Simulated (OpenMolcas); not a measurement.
**Ne⁺: CASSCF terms and fine-structure levels**

Which level of Ne⁺ lies lowest, and where do the others fall? The reference wave functions come first, then spin-orbit coupling.

Method: state-averaged CASSCF, spin-orbit coupling by RASSI with atomic mean-field integrals. Code: OpenMolcas 26.06.

6 further runs of the same task are left out: 3 that didn't finish, 3 set aside as unsound or not needed.

### 1 The system

- Species: Ne⁺ (neon, Z = 10, 9 electrons)
- Basis: ANO-L-VDZP [3s2p1d], 14 functions
- Scalar Hamiltonian: non-relativistic, point nucleus
- Inactive shells: 1s 2s
- Active space: 5 electrons in 3 orbitals (2p)
- Some configurations of this space: 2s² 2p⁵
- Orbitals: optimised for each spin and parity, averaged over all roots

The outer shells:

2s2 2p5
```
2s [↑↓]
2p [↑↓][↑↓][↑ ]
```

The work runs as a chain of OpenMolcas steps in one folder; each step below is one input file. Labels, J, g values, rates, χT and fits are worked out afterwards by a script from the matrices that RASSI stores.

### 2 One- and two-electron integrals

a.inp reads:

```
&GATEWAY
Coord
1

Ne 0.0 0.0 0.0
Basis=ANO-L-VDZP
Group=XYZ
NoMove
AngMom=0.0 0.0 0.0
AMFI
&SEWARD
```

Started as:

```sh
OMP_NUM_THREADS=1 MOLCAS_MEM=2252 MOLCAS_PROJECT=a pymolcas a.inp > a.log
```

Standard output:

```text
Basis set label: NE.ANO-L...3S2P1D.

      Electronic valence basis set:
      ------------------
      Associated Effective Charge  10.000000 au
      Associated Actual Charge     10.000000 au
      Nuclear Model: Point charge

      Shell  nPrim  nBasis  Cartesian Spherical Contaminant
         s      14       3        X
         p       9       2        X
         d       4       1                 X
                  Atomic mean-field integrals
```

### 3 A faulty input for the next step

a.inp reads:

```
&RASSCF
FileOrb=start.orb
Symmetry=2
Spin=2
nActEl=5 0 0
Iactive=2 0
Ras2=0 3
CIRoot=3 3 1
SDav=3
CIMx=300
Iter=64 100
PrWF=0.3
OrbListing=Nothing
MaxOrb=0
Atom
>>> COPY $Project.JobIph JOB001
```

The end of its output:

```text
             3
      Number of secondary orbitals              11
      Spin quantum number                      0.5
      State symmetry                             2
Orbital specifications:
      -----------------------

      Symmetry species                           1   2
                                                ag  au
      Frozen orbitals                            0   0
      Inactive orbitals                          0   0
      Active orbitals                            0   3
      RAS1 orbitals                              0   0
      RAS2 orbitals                              0   3
      RAS3 orbitals                              0   0
      Secondary orbitals                         8   3
      Deleted orbitals                           0   0
      Number of basis functions                  8   6
      Number of CSFs                             3
      Number of root(s) required                 3
      Iter CI   SX   CI       RASSCF       Energy    max ROT     max BLB   max BLB  Level Ln srch  Step   QN
          iter iter root      energy       change     param      element    value   shift minimum  type update
 Nr of preliminary CI iterations:   1
        1   1    2    0   -41.08146185    0.00E+00  -3.22E-01*   1   4 2  3.56E+00*  0.00   0.00    SX    NO
        2   1    2    0   -45.67997577   -4.60E+00* -1.28E-01*   3   6 2  1.04E+00*  0.00   0.00    SX    NO
        3   1    2    0   -46.09356713   -4.14E-01* -6.47E-03    3   6 2  4.80E-02*  0.00   0.00    SX    NO
        4   1    2    0   -46.09449856   -9.31E-04* -5.11E-07    2   5 2  3.78E-06   0.00   0.00    SX    NO
        5   1    1    0   -46.09449856   -5.78E-12   0.00E+00    2   5 2  2.09E-09   0.00   1.00    QN   YES
      Convergence after  5 iterations
        6   1    1    0   -46.09449856    1.42E-14   0.00E+00    2   5 2  2.09E-09   0.00   1.00    QN   YES
      Natural orbitals and occupation numbers for root  1
      sym 2:   2.000000   1.000000   2.000000
      Natural orbitals and occupation numbers for root  2
      sym 2:   1.000000   2.000000   2.000000
      Natural orbitals and occupation numbers for root  3
      sym 2:   2.000000   2.000000   1.000000
::    RASSCF root number  1 Total energy:    -46.09449856
::    RASSCF root number  2 Total energy:    -46.09449856
::    RASSCF root number  3 Total energy:    -46.09449856
--
  Molden files will not be produced
      Average orbitals are written to the RASORB file
--- Stop Module: rasscf at  /rc=_RC_ALL_IS_WELL_ ---
>>> COPY a.JobIph JOB001
.##################.
.# Happy landing! #.
.##################.
```

The cause: A keyword is misspelt. OpenMolcas reads the first four letters of a keyword, so the setting is refused or falls back to its default. The mended input follows.

### 4 Reference wave functions, doublets of odd parity, 3 roots

a.inp reads:

```
&RASSCF
FileOrb=start.orb
Symmetry=2
Spin=2
nActEl=5 0 0
Inactive=2 0
Ras2=0 3
CIRoot=3 3 1
SDav=3
CIMx=300
Iter=120 100
PrWF=0.3
OrbListing=Nothing
MaxOrb=0
Atom
>>> COPY $Project.JobIph JOB001
```

start.orb holds the contracted functions of the basis, ordered by shell, or the orbitals of the step before.

Standard output (excerpt; [...] marks lines left out):

```text
[...]
      Number of active orbitals                  3
[...]
      Spin quantum number                      0.5
[...]
      Active orbitals                            0   3
[...]
      Number of CSFs                             3
      Number of root(s) required                 3
[...]
      Convergence after  7 iterations
[...]
      Natural orbitals and occupation numbers for root  1
      sym 2:   2.000000   2.000000   1.000000
      Natural orbitals and occupation numbers for root  2
      sym 2:   2.000000   1.000000   2.000000
      Natural orbitals and occupation numbers for root  3
      sym 2:   1.000000   2.000000   2.000000
::    RASSCF root number  1 Total energy:   -127.78964263
::    RASSCF root number  2 Total energy:   -127.78964263
::    RASSCF root number  3 Total energy:   -127.78964263
```

### 5 RASSI: spin-orbit coupling between the states

a.inp reads:

```
&RASSI
NrOfJobIphs=1 3
1 2 3
IphNames
JOB001
EJob
SpinOrbit
DIPRint=1.0
SOCoupling=1000.0
Subsets=2
MEES
Property=10
'ANGMOM' 1 'ANGMOM' 2 'ANGMOM' 3 'MLTPL  1' 1 'MLTPL  1' 2 'MLTPL  1' 3
'AMFI' 1 'AMFI' 2 'AMFI' 3 'MLTPL  2' 6
SOProperty=3
'ANGMOM' 1 'ANGMOM' 2 'ANGMOM' 3
```

Standard output:

```text
SPIN-FREE ENERGIES:
  (Shifted by EMIN (a.u.) =       -127.7896426279)

 SF State       Relative EMIN(au)   Rel lowest level(eV)    D:o, cm**(-1)      L_eff

     1             0.0000000000        0.0000000000              0.0000         1.0
     2             0.0000000000        0.0000000000              0.0000         1.0
     3             0.0000000000        0.0000000000              0.0000         1.0
     Dipole printing threshold changed to   1.00000000E+00
Eigenvalues of complex Hamiltonian:
   -----------------------------------
  (Shifted by EMIN (a.u.) =       -127.7896426279)

 SO State       Relative EMIN(au)   Rel lowest level(eV)    D:o, cm**(-1)     J-value

     1            -0.0012160156        0.0000000000              0.0000         1.0
     2            -0.0012160156        0.0000000000              0.0000         1.3
     3            -0.0012160156        0.0000000000              0.0000         1.0
     4            -0.0012160156        0.0000000000              0.0000         1.3
     5             0.0024320311        0.0992684074            800.6537         0.4
     6             0.0024320311        0.0992684074            800.6537         0.4
Weights of the five most important spin-orbit-free states for each spin-orbit state.

 SO State  Total energy (au)           Spin-free states, spin, and weights
 -------------------------------------------------------------------------------------------------------
    1        -0.001216       3 0.5  0.6667    2 0.5  0.1667    1 0.5  0.1667
    2        -0.001216       2 0.5  0.5000    1 0.5  0.5000    3 0.5  0.0000
    3        -0.001216       3 0.5  0.6667    2 0.5  0.1667    1 0.5  0.1667
    4        -0.001216       2 0.5  0.5000    1 0.5  0.5000    3 0.5  0.0000
    5         0.002432       3 0.5  0.3333    2 0.5  0.3333    1 0.5  0.3333
    6         0.002432       3 0.5  0.3333    2 0.5  0.3333    1 0.5  0.3333
 -------------------------------------------------------------------------------------------------------
```

These steps: 0.88 s of run time, 1 thread, shared host.

Spin-free terms, from the roots grouped by L:

| configuration | term | E (cm⁻¹) |
| --- | --- | --- |
| 2s² 2p⁵ | ²P° | 0.0 |

Levels with spin-orbit coupling, from the RASSI matrices grouped by J:

| Configuration | Term | J | E (cm⁻¹) | g | Leading % |
| --- | --- | --- | --- | --- | --- |
| 2s² 2p⁵ | ²P° | 3/2 | 0.0 | 1.334 | 100 |
| 2s² 2p⁵ | ²P° | 1/2 | 801 | 0.666 | 100 |

Orbitals of the lowest block:

| shell | space | energy (hartree) | mean occupation | ⟨r²⟩ (bohr²) |
| --- | --- | --- | --- | --- |
| 1s | inactive | -33.6253 | 2.000 | 0.0335 |
| 2s | inactive | -2.6494 | 2.000 | 0.912 |
| 2p | RAS2 |  | 5.000 | 1.08 |

### 6 Outcome

| quantity | value |
| --- | --- |
| method | CASSCF |
| lowest level | 2s² 2p⁵ ²P°_3/2, 100 % of that term, g = 1.334 |
| ground level listed by NIST | 2P°3/2 |
| first excited level | 2s² 2p⁵ ²P°_1/2 at 801 cm⁻¹ |
| spin-orbit lowering of the lowest level | 267 cm⁻¹ |

In words: The multiplet ²P° is inverted. Only the configurations of the active space and the roots asked for are present. Levels of other configurations are missing from the list.

Run times: of two timed runs behind this (1 unconverged or failed), the shorter lasted 0.51 s of wall time and the longer 0.88 s, on one thread (processor not recorded).
